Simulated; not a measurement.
# AlP: the cost of one run


## Step 1: The structure to begin with

The structure is hexagonal, space group P6_3mc (No. 186). The conventional cell has a = 3.863 Å, b = 3.863 Å, c = 6.341 Å, α = 90.00°, β = 90.00°, γ = 120.00°. Al (site symmetry 3m) is surrounded by 4 P at 2.37 to 2.38 Å. P (site symmetry 3m) has 4 Al at 2.37 to 2.38 Å as nearest neighbours.

Coordinates:

```cif
data_structure
_symmetry_space_group_name_H-M 'P 1'
_symmetry_Int_Tables_number 1
_cell_length_a 3.8635
_cell_length_b 3.8635
_cell_length_c 6.3414
_cell_angle_alpha 90.000
_cell_angle_beta 90.000
_cell_angle_gamma 120.000
_cell_volume 81.97
loop_
_atom_site_label
_atom_site_type_symbol
_atom_site_fract_x
_atom_site_fract_y
_atom_site_fract_z
_atom_site_occupancy
Al1 Al 0.33333 0.66667 0.00007 1
Al2 Al 0.66667 0.33333 0.50007 1
P1 P 0.33333 0.66667 0.37493 1
P2 P 0.66667 0.33333 0.87493 1
```

The structure comes from the Materials Project (structure only).

## Step 2: Another functional, on a distorted cell: r2SCAN

What differs from the listed cell: strain xx, yy, zz, yz, xz, xy = +2.3, +2.3, +2.3, +0.0, +0.0, +0.0 %.

Contents of input.yaml:

```yaml
crystal:
  lattice:
    - [3.9533087637, 0.0, 0.0]
    - [-1.9766543819, 3.4236658184, 0.0]
    - [0.0, 0.0, 6.4888817032]
  atoms:
    - { symbol: Al, position: [0.33333333, 0.66666667, 6.9e-05] }
    - { symbol: Al, position: [0.66666667, 0.33333333, 0.500069] }
    - { symbol: P, position: [0.33333333, 0.66666667, 0.374931] }
    - { symbol: P, position: [0.66666667, 0.33333333, 0.874931] }
basis:
  ecutwfc: 500
kpoints:
  mp_grid: { grid: [9, 9, 4] }
hamiltonian:
  xc: r2scan
scf:
  occupations: { method: gaussian, width: 0.02 }
output:
  forces: true
  stress: true
  eigenvalues: true
```

Launch:

```console
$ dft run input.yaml --threads 1 --pin off --max-ram 1331MiB --backend cpu --events-out ev --progress --plain --runs-dir out
```

**Question.** How long does this run take on 1 thread of an Arm CPU, shared host, and how much memory does it need?

About 12 s, with a peak of 0.46 GiB.
